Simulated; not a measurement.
# C10H18: a spread of methods and bases, part 2 of 2

Gaussian basis; the settings change from run to run.

### 7 rPW86-PBE/6-31G*

This run has atoms shaken by 0.03 Å, density fitting with def2-universal-jkfit, D3(BJ) dispersion, high accuracy, the search for lower states set to off.

in.yaml reads:

```yaml
crystal:
  periodic: [false, false, false]
  atoms:
    - {symbol: C, position_ang: [2.492330, 0.005743, 0.534007]}
    - {symbol: C, position_ang: [1.946470, 1.449075, 0.727260]}
    - {symbol: C, position_ang: [0.403782, 1.485311, 0.508492]}
    - {symbol: C, position_ang: [-0.196743, 0.059822, 0.855083]}
    - {symbol: C, position_ang: [-1.700403, 0.111160, 1.040784]}
    - {symbol: C, position_ang: [-2.478513, 0.140434, -0.273760]}
    - {symbol: C, position_ang: [-2.090261, -0.983072, -1.123738]}
    - {symbol: C, position_ang: [-0.560871, -0.925268, -1.389934]}
    - {symbol: C, position_ang: [0.285426, -0.957813, -0.193385]}
    - {symbol: C, position_ang: [1.825876, -0.796624, -0.531742]}
    - {symbol: H, position_ang: [3.601986, 0.117397, 0.342492]}
    - {symbol: H, position_ang: [2.430645, -0.520312, 1.502053]}
    - {symbol: H, position_ang: [2.192412, 1.849856, 1.736298]}
    - {symbol: H, position_ang: [2.441163, 2.098441, -0.019360]}
    - {symbol: H, position_ang: [0.176625, 1.660691, -0.531868]}
    - {symbol: H, position_ang: [0.003365, 2.200213, 1.115129]}
    - {symbol: H, position_ang: [0.306850, -0.166934, 1.840356]}
    - {symbol: H, position_ang: [-2.021445, 0.908033, 1.751859]}
    - {symbol: H, position_ang: [-1.985595, -0.784813, 1.546957]}
    - {symbol: H, position_ang: [-2.290829, 1.138959, -0.708454]}
    - {symbol: H, position_ang: [-3.503716, 0.160024, -0.073092]}
    - {symbol: H, position_ang: [-2.629959, -0.967163, -2.101526]}
    - {symbol: H, position_ang: [-2.326547, -1.886587, -0.654211]}
    - {symbol: H, position_ang: [-0.338700, -0.025853, -1.978701]}
    - {symbol: H, position_ang: [-0.285225, -1.758915, -2.098766]}
    - {symbol: H, position_ang: [0.155141, -1.929595, 0.279226]}
    - {symbol: H, position_ang: [1.864891, -0.149140, -1.440502]}
    - {symbol: H, position_ang: [2.256660, -1.721358, -0.737072]}
basis:
  gaussian: {orbitals: "6-31G*", fitting: {mean_field: def2-universal-jkfit}}
hamiltonian: {xc: {name: rPW86-PBE}, dispersion: d3bj}
accuracy: high
scf: {lower_state_search: off}
```

On the command line:

```console
dft run in.yaml --threads 4 --pin off --events-out ev --progress --plain --max-ram 66560MiB --backend cpu
```

Output (excerpt; [...] marks lines left out):

```text
Functional definition: rPW86-PBE
  name "rPW86-PBE"
  cite "Murray, Lee & Langreth, J. Chem. Theory Comput. 5, 2754 (2009) doi:10.1021/ct900365q"
  cite "Perdew, Burke & Ernzerhof, Phys. Rev. Lett. 77, 3865 (1996) doi:10.1103/PhysRevLett.77.3865"
  parent pbe
[...]
1074 factors; integrals over basis functions are off by at most 4.7e-2 eV
[...]
mean field -10688.15769378 eV, -392.7825505528 hartree, gradient 2.9e-8 eV, S^2 0.000000; 0 other end points of the search recorded, 0 dependent functions left out
reference -10688.15770813 eV, -392.7825510805 hartree; 39, 39 occupied and 147, 147 virtual orbitals, 1074 factors
Total energy: -10689.01610890 eV, -392.8140967267 hartree
Checks for a lower state left out: stability, starts, cluster_reference, orbital_swaps, neighbouring_geometries, increment
```

It took 9.1 s on 4 threads of AMD EPYC 7R13, shared host.

### 8 B2PLYP/ANO-RCC-VTZP

Set apart from the defaults: high accuracy.

in.yaml reads:

```yaml
crystal:
  periodic: [false, false, false]
  atoms:
    - {symbol: C, position_ang: [2.526003, 0.024344, 0.545864]}
    - {symbol: C, position_ang: [1.950895, 1.435794, 0.702059]}
    - {symbol: C, position_ang: [0.424659, 1.461507, 0.521474]}
    - {symbol: C, position_ang: [-0.173665, 0.105625, 0.877017]}
    - {symbol: C, position_ang: [-1.688500, 0.109484, 1.064838]}
    - {symbol: C, position_ang: [-2.468015, 0.179554, -0.238853]}
    - {symbol: C, position_ang: [-2.063114, -0.965835, -1.152578]}
    - {symbol: C, position_ang: [-0.569621, -0.914176, -1.424794]}
    - {symbol: C, position_ang: [0.281045, -0.941317, -0.156588]}
    - {symbol: C, position_ang: [1.766433, -0.751845, -0.517106]}
    - {symbol: H, position_ang: [3.588823, 0.079026, 0.294787]}
    - {symbol: H, position_ang: [2.468893, -0.513265, 1.498244]}
    - {symbol: H, position_ang: [2.215969, 1.827646, 1.688696]}
    - {symbol: H, position_ang: [2.418513, 2.104211, -0.027376]}
    - {symbol: H, position_ang: [0.172735, 1.715588, -0.513251]}
    - {symbol: H, position_ang: [-0.017353, 2.247988, 1.140430]}
    - {symbol: H, position_ang: [0.256154, -0.180003, 1.845253]}
    - {symbol: H, position_ang: [-1.968263, 0.935484, 1.727386]}
    - {symbol: H, position_ang: [-1.976668, -0.813184, 1.584536]}
    - {symbol: H, position_ang: [-2.274282, 1.133261, -0.744529]}
    - {symbol: H, position_ang: [-3.542242, 0.150372, -0.033223]}
    - {symbol: H, position_ang: [-2.620160, -0.927387, -2.093589]}
    - {symbol: H, position_ang: [-2.320954, -1.919337, -0.674027]}
    - {symbol: H, position_ang: [-0.347242, 0.006076, -1.980460]}
    - {symbol: H, position_ang: [-0.262945, -1.739395, -2.076593]}
    - {symbol: H, position_ang: [0.152556, -1.928380, 0.307094]}
    - {symbol: H, position_ang: [1.834921, -0.199454, -1.462698]}
    - {symbol: H, position_ang: [2.235437, -1.722378, -0.701996]}
basis:
  gaussian: {orbitals: ANO-RCC-VTZP}
hamiltonian: {xc: {name: B2PLYP}}
accuracy: high
output: {forces: true}
```

On the command line:

```console
dft run in.yaml --threads 4 --pin off --events-out ev --progress --plain --max-ram 66560MiB --backend cuda --devices 0, --max-vram 37GiB
```

Output (excerpt; [...] marks lines left out):

```text
Functional definition: B2PLYP
  name "B2PLYP"
  cite "Grimme, J. Chem. Phys. 124, 034108 (2006) doi:10.1063/1.2148954"
  cite "Becke, Phys. Rev. A 38, 3098 (1988) doi:10.1103/PhysRevA.38.3098"
  cite "Lee, Yang & Parr, Phys. Rev. B 37, 785 (1988) doi:10.1103/PhysRevB.37.785"
[...]
10587 factors; integrals over basis functions are off by at most 2.9e-9 eV
[...]
mean field -10647.26135817 eV, -391.2796379396 hartree, gradient 7.0e-8 eV, S^2 0.000000; 0 other end points of the search recorded, 0 dependent functions left out
10 core orbitals not correlated: weight in the atoms' cores, before any rotation towards them, 1.000 or more for the frozen orbitals, at most 0.000 for the correlated occupied ones
reference -10647.26140241 eV, -391.2796395655 hartree; 29, 29 occupied and 513, 513 virtual orbitals, 10587 factors
second order -57.13793357 eV of doubles, -0.00000000 eV of singles
[...]
Atom 18 at    -1.976668    -0.813184     1.584536 Å, force     0.019952     0.083636    -0.045739 eV/Å
Atom 19 at    -2.274282     1.133261    -0.744529 Å, force    -0.026578    -0.093469     0.048257 eV/Å
Atom 20 at    -3.542242     0.150372    -0.033223 Å, force     0.100284     0.002624    -0.019603 eV/Å
Atom 21 at    -2.620160    -0.927387    -2.093589 Å, force     0.049656    -0.005140     0.087270 eV/Å
Atom 22 at    -2.320954    -1.919337    -0.674027 Å, force     0.021450     0.090506    -0.047649 eV/Å
Atom 23 at    -0.347242     0.006076    -1.980460 Å, force    -0.031963    -0.095338     0.047541 eV/Å
Atom 24 at    -0.262945    -1.739395    -2.076593 Å, force    -0.029410     0.070222     0.057346 eV/Å
Atom 25 at     0.152556    -1.928380     0.307094 Å, force     0.014653     0.084805    -0.045905 eV/Å
Atom 26 at     1.834921    -0.199454    -1.462698 Å, force     0.006635    -0.050272     0.091967 eV/Å
Atom 27 at     2.235437    -1.722378    -0.701996 Å, force    -0.040798     0.087422     0.016397 eV/Å
Dipole moment:     0.005594    -0.014526     0.014069 e Å
```

It took 3.1 min on 1 × H100 (card shared with other runs) with 4 threads of AMD EPYC 7R13, shared host; peak host memory 18 GiB.

Largest force 0.345 eV/Å, dipole 0.10 D.

### 9 B97M-V/def2-mTZVPP

Options: atoms shaken by 0.08 Å.

in.yaml reads:

```yaml
crystal:
  periodic: [false, false, false]
  atoms:
    - {symbol: C, position_ang: [2.504038, -0.091544, 0.643152]}
    - {symbol: C, position_ang: [1.930410, 1.517309, 0.633919]}
    - {symbol: C, position_ang: [0.531048, 1.486484, 0.490953]}
    - {symbol: C, position_ang: [-0.357214, 0.055949, 0.930351]}
    - {symbol: C, position_ang: [-1.693543, 0.112020, 1.118936]}
    - {symbol: C, position_ang: [-2.403442, 0.186234, -0.291566]}
    - {symbol: C, position_ang: [-2.218713, -1.014851, -1.008869]}
    - {symbol: C, position_ang: [-0.534121, -0.884452, -1.277190]}
    - {symbol: C, position_ang: [0.300881, -0.979388, -0.142104]}
    - {symbol: C, position_ang: [1.798285, -0.673016, -0.516997]}
    - {symbol: H, position_ang: [3.645204, -0.012788, 0.355057]}
    - {symbol: H, position_ang: [2.536135, -0.523390, 1.515407]}
    - {symbol: H, position_ang: [2.211498, 1.736443, 1.602735]}
    - {symbol: H, position_ang: [2.503359, 2.284590, -0.027126]}
    - {symbol: H, position_ang: [0.192186, 1.746667, -0.484424]}
    - {symbol: H, position_ang: [-0.092742, 2.183576, 1.211037]}
    - {symbol: H, position_ang: [0.302927, -0.182399, 1.747433]}
    - {symbol: H, position_ang: [-1.976697, 0.737842, 1.788189]}
    - {symbol: H, position_ang: [-1.879253, -0.656361, 1.645593]}
    - {symbol: H, position_ang: [-2.305215, 1.046413, -0.725758]}
    - {symbol: H, position_ang: [-3.656820, 0.171572, 0.043065]}
    - {symbol: H, position_ang: [-2.621813, -0.871469, -1.925019]}
    - {symbol: H, position_ang: [-2.308384, -2.099397, -0.637884]}
    - {symbol: H, position_ang: [-0.244473, -0.048235, -1.909717]}
    - {symbol: H, position_ang: [-0.177483, -1.708401, -2.109871]}
    - {symbol: H, position_ang: [0.240566, -1.878917, 0.326779]}
    - {symbol: H, position_ang: [1.839184, -0.123491, -1.424731]}
    - {symbol: H, position_ang: [2.176825, -1.730082, -0.711308]}
basis:
  gaussian: {orbitals: def2-mTZVPP}
hamiltonian: {xc: {name: B97M-V}}
output: {forces: true}
```

The command is unchanged.

Output (excerpt; [...] marks lines left out):

```text
Functional definition: B97M-V
  name "B97M-V"
  cite "Mardirossian & Head-Gordon, J. Chem. Phys. 142, 074111 (2015) doi:10.1063/1.4907719"
  cite "Becke, J. Chem. Phys. 107, 8554 (1997) doi:10.1063/1.475007"
  cite "Vydrov & Van Voorhis, J. Chem. Phys. 133, 244103 (2010) doi:10.1063/1.3521275"
  # Of w^i u^j: cxij and so on, Table III.
[...]
  gx(w, u) = cx00 + cx01*u + cx02*u^2 + (cx10 + cx11*u)*w
  gss(w, u) = css00 + css02*u^2 + css10*w + (css32*w^3 + css42*w^4)*u^2
  gos(w, u) = cos00 + cos01*u + cos03*u^3 + cos10*w + cos32*w^3*u^2
[...]
      + integral(e_c_pw_mod_opposite_spin*gos(b97_w_opposite, b97_u_opposite)) + vv10(b, c)
2884 factors; their error is unknown
[...]
mean field -10661.34142298 eV, -391.7970707776 hartree, gradient 3.1e-5 eV, S^2 0.000000; 0 other end points of the search recorded, 0 dependent functions left out
[...]
Atom 18 at    -1.879253    -0.656361     1.645593 Å, force    -2.322229    -6.697153     2.832603 eV/Å
Atom 19 at    -2.305215     1.046413    -0.725758 Å, force     1.043160     4.667932    -2.909495 eV/Å
Atom 20 at    -3.656820     0.171572     0.043065 Å, force     2.962111     0.469737    -0.855689 eV/Å
Atom 21 at    -2.621813    -0.871469    -1.925019 Å, force    -1.398973    -0.419697    -3.040490 eV/Å
Atom 22 at    -2.308384    -2.099397    -0.637884 Å, force    -0.549839     2.199794     0.055551 eV/Å
Atom 23 at    -0.244473    -0.048235    -1.909717 Å, force    -0.750442     0.815885     0.376753 eV/Å
Atom 24 at    -0.177483    -1.708401    -2.109871 Å, force    -1.062512     1.185822     1.882938 eV/Å
Atom 25 at     0.240566    -1.878917     0.326779 Å, force    -0.056225    -2.963586     1.155304 eV/Å
Atom 26 at     1.839184    -0.123491    -1.424731 Å, force     0.304828     0.705767    -0.511321 eV/Å
Atom 27 at     2.176825    -1.730082    -0.711308 Å, force    -0.126050     1.307899    -0.244373 eV/Å
Dipole moment:    -0.006153    -0.063963     0.090365 e Å
```

Run time: 31 s. Hardware: 1 × H100 (card shared with other runs) with 4 threads of AMD EPYC 7R13, shared host.

Largest force 12.175 eV/Å, dipole 0.53 D.

### 10 B2GP-PLYP/6-31++G**

Set apart from the defaults: unrestricted orbitals, the search for lower states set to light.

in.yaml reads:

```yaml
crystal:
  periodic: [false, false, false]
  atoms:
    - {symbol: C, position_ang: [2.526003, 0.024344, 0.545864]}
    - {symbol: C, position_ang: [1.950895, 1.435794, 0.702059]}
    - {symbol: C, position_ang: [0.424659, 1.461507, 0.521474]}
    - {symbol: C, position_ang: [-0.173665, 0.105625, 0.877017]}
    - {symbol: C, position_ang: [-1.688500, 0.109484, 1.064838]}
    - {symbol: C, position_ang: [-2.468015, 0.179554, -0.238853]}
    - {symbol: C, position_ang: [-2.063114, -0.965835, -1.152578]}
    - {symbol: C, position_ang: [-0.569621, -0.914176, -1.424794]}
    - {symbol: C, position_ang: [0.281045, -0.941317, -0.156588]}
    - {symbol: C, position_ang: [1.766433, -0.751845, -0.517106]}
    - {symbol: H, position_ang: [3.588823, 0.079026, 0.294787]}
    - {symbol: H, position_ang: [2.468893, -0.513265, 1.498244]}
    - {symbol: H, position_ang: [2.215969, 1.827646, 1.688696]}
    - {symbol: H, position_ang: [2.418513, 2.104211, -0.027376]}
    - {symbol: H, position_ang: [0.172735, 1.715588, -0.513251]}
    - {symbol: H, position_ang: [-0.017353, 2.247988, 1.140430]}
    - {symbol: H, position_ang: [0.256154, -0.180003, 1.845253]}
    - {symbol: H, position_ang: [-1.968263, 0.935484, 1.727386]}
    - {symbol: H, position_ang: [-1.976668, -0.813184, 1.584536]}
    - {symbol: H, position_ang: [-2.274282, 1.133261, -0.744529]}
    - {symbol: H, position_ang: [-3.542242, 0.150372, -0.033223]}
    - {symbol: H, position_ang: [-2.620160, -0.927387, -2.093589]}
    - {symbol: H, position_ang: [-2.320954, -1.919337, -0.674027]}
    - {symbol: H, position_ang: [-0.347242, 0.006076, -1.980460]}
    - {symbol: H, position_ang: [-0.262945, -1.739395, -2.076593]}
    - {symbol: H, position_ang: [0.152556, -1.928380, 0.307094]}
    - {symbol: H, position_ang: [1.834921, -0.199454, -1.462698]}
    - {symbol: H, position_ang: [2.235437, -1.722378, -0.701996]}
basis:
  gaussian: {orbitals: "6-31++G**"}
magnetization: {spin_polarized: true, initial_magnetization: 0}
hamiltonian: {xc: {name: B2GP-PLYP}}
scf: {lower_state_search: light}
```

Launched as before.

Output (excerpt; [...] marks lines left out):

```text
Functional definition: B2GP-PLYP
  name "B2GP-PLYP"
  cite "Karton, Tarnopolsky, Lamère, Schatz & Martin, J. Phys. Chem. A 112, 12868 (2008) doi:10.1021/jp801805p"
  cite "Becke, Phys. Rev. A 38, 3098 (1988) doi:10.1103/PhysRevA.38.3098"
  cite "Lee, Yang & Parr, Phys. Rev. B 37, 785 (1988) doi:10.1103/PhysRevB.37.785"
[...]
2709 factors; integrals over basis functions are off by at most 1.3e-3 eV
[...]
mean field -10633.93534794 eV, -390.7899160965 hartree, gradient 4.6e-6 eV, S^2 0.000000; 0 other end points of the search recorded, 0 dependent functions left out
10 core orbitals not correlated: weight in the atoms' cores, before any rotation towards them, 1.000 or more for the frozen orbitals, at most 0.000 for the correlated occupied ones
reference -10633.93557847 eV, -390.7899245685 hartree; 29, 29 occupied and 259, 259 virtual orbitals, 2709 factors
second order -45.26208390 eV of doubles, -0.00000000 eV of singles
Total energy: -10650.22992868 eV, -391.3887308939 hartree
```

Wall time 21 s (1 × H100 (card shared with other runs) with 4 threads of AMD EPYC 7R13, shared host); peak host memory 1.7 GiB.

⟨S²⟩ 0.000.

### 11 All runs side by side

```tsv
level	charge	multiplicity	geometry	functions	energy (eV)	time
PBE0-DH/def2-TZVP	0	1	shaken, point charge	418	-10619.010	17 s
r2SCAN50/x2c-TZVPPall	0	1	relaxed	562	-10664.721	7.5 s
r2SCAN/6-31G	1	2	shaken	126	-10640.137	17 s
PBE0/def2-SVP	0	1	shaken	230	-10640.263	11 s
r2SCAN50/6-31++G**	0	1	relaxed	298	-10658.028	22 s
rPW86-PBE/6-31G*	0	1	shaken	186	-10689.016	9.1 s
B2PLYP/ANO-RCC-VTZP	0	1	relaxed	552	-10662.689	3.1 min
B97M-V/def2-mTZVPP	0	1	shaken	280	-10661.341	31 s
B2GP-PLYP/6-31++G**	0	1	relaxed	298	-10650.230	21 s
```

### 12 Outcome

What follows sums up all 2 parts.

| quantity | value |
| --- | --- |
| runs | 9 |
| quickest | r2SCAN50/x2c-TZVPPall, 7.5 s |
| slowest | B2PLYP/ANO-RCC-VTZP, 3.1 min |
| spread of total energies, same state and geometry | 14.5 eV |
| dipole, same state and geometry | 0.10 to 0.10 D |

What this shows: B2PLYP/ANO-RCC-VTZP took 25 times as long as r2SCAN50/x2c-TZVPPall. The jobs differ in tasks and options as well as level. Total energies at one charge and spin differ by 14 eV between levels, so only differences within one level mean anything. At the PBE0-D4/def2-TZVP geometry and in the same state, the sound runs without point charges leave forces up to 0.35 eV/Å (B2PLYP/ANO-RCC-VTZP), against 13.6 eV/Å where the atoms were moved.
